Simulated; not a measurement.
# Al2O3: the cost of one run

Program: an electronic-structure code. Level of theory: DFT r2SCAN, scalar-relativistic, plane waves, PAW. These are calculated values, not measurements.

1 further run of the same task is left out (set aside as unsound or not needed). Runs told in other sessions of the task aren't counted.

## (1) Starting point

Symmetry: R3m, No. 160, trigonal system. Conventional cell: a = 3.003 Å, b = 3.003 Å, c = 17.340 Å, α = 90.00°, β = 90.00°, γ = 120.00°. Around Al (site symmetry 3m) lie 6 O at 1.96 to 1.98 Å. Around Al (site symmetry 3m) lie 5 O at 1.73 to 1.96 Å. Around O (site symmetry 3m) lie 3 Al at 1.73 Å. O (site symmetry 3m) has 4 Al at 1.93 to 1.98 Å in its first shell of neighbours. O (site symmetry 3m) has 4 Al at 1.96 Å in its first shell of neighbours.

Structure file:

```cif
data_structure
_symmetry_space_group_name_H-M 'R3m:H'
_symmetry_Int_Tables_number 160
_cell_length_a 3.0028
_cell_length_b 3.0028
_cell_length_c 17.3401
_cell_angle_alpha 90.000
_cell_angle_beta 90.000
_cell_angle_gamma 120.000
_cell_volume 135.40
loop_
_atom_site_label
_atom_site_type_symbol
_atom_site_symmetry_multiplicity
_atom_site_Wyckoff_symbol
_atom_site_fract_x
_atom_site_fract_y
_atom_site_fract_z
_atom_site_occupancy
Al1 Al 3 a 0.00000 0.00000 0.19305 1
Al2 Al 3 a 0.66667 0.33333 0.02665 1
O1 O 3 a 0.00000 0.00000 0.02805 1
O2 O 3 a 0.33333 0.66667 0.24880 1
O3 O 3 a 0.66667 0.33333 0.13978 1
```

It goes back to an entry of the Materials Project, which need not be the stable form.

This cell was relaxed beforehand with the same method: volume 9.03 Å³/atom, gap on the mesh 5.07 eV.

## (2) The reference cell

Reference values: F = -2794.7808 eV; pressure 0.00 GPa; largest force 0.001 eV/Å; gap on the mesh 5.07 eV. It was computed beforehand with the settings of the runs below.

## (3) Next: rattled cells

All atoms are moved at random with no net shift, in some cells together with a random strain.

## (4) Point rms move = 0.037 Å

Input file input.yaml:

```yaml
crystal:
  lattice:
    - [1.5013901911, 0.866828031, 5.7800285107]
    - [-1.5013901911, 0.866828031, 5.7800285107]
    - [0.0, -1.733656062, 5.7800285107]
  atoms:
    - { symbol: Al, position: [0.8147050865, 0.8144023699, 0.7994478992] }
    - { symbol: Al, position: [0.3041991331, 0.3091492662, 0.3078403193] }
    - { symbol: O, position: [0.9567346487, 0.9660005618, 0.9886145138] }
    - { symbol: O, position: [0.4234995713, 0.4164971024, 0.4113766615] }
    - { symbol: O, position: [0.1978605404, 0.1909496798, 0.1897195862] }
basis:
  ecutwfc: 500
kpoints:
  mp_grid: { grid: [12, 12, 12] }
hamiltonian:
  xc: r2scan
scf:
  occupations: { method: gaussian, width: 0.05 }
output:
  forces: true
  stress: true
  eigenvalues: true
```

On the command line:

```
> dft run input.yaml --threads 2 --pin off --max-ram 5120MiB --backend cpu --events-out ev --progress --plain --runs-dir out
```

What time and memory should one allow on 2 threads of Intel Xeon Platinum 8259CL at 2.50GHz (Skylake/Cascade Lake), shared host?

About 1.7 min, with a peak of 1.2 GiB.
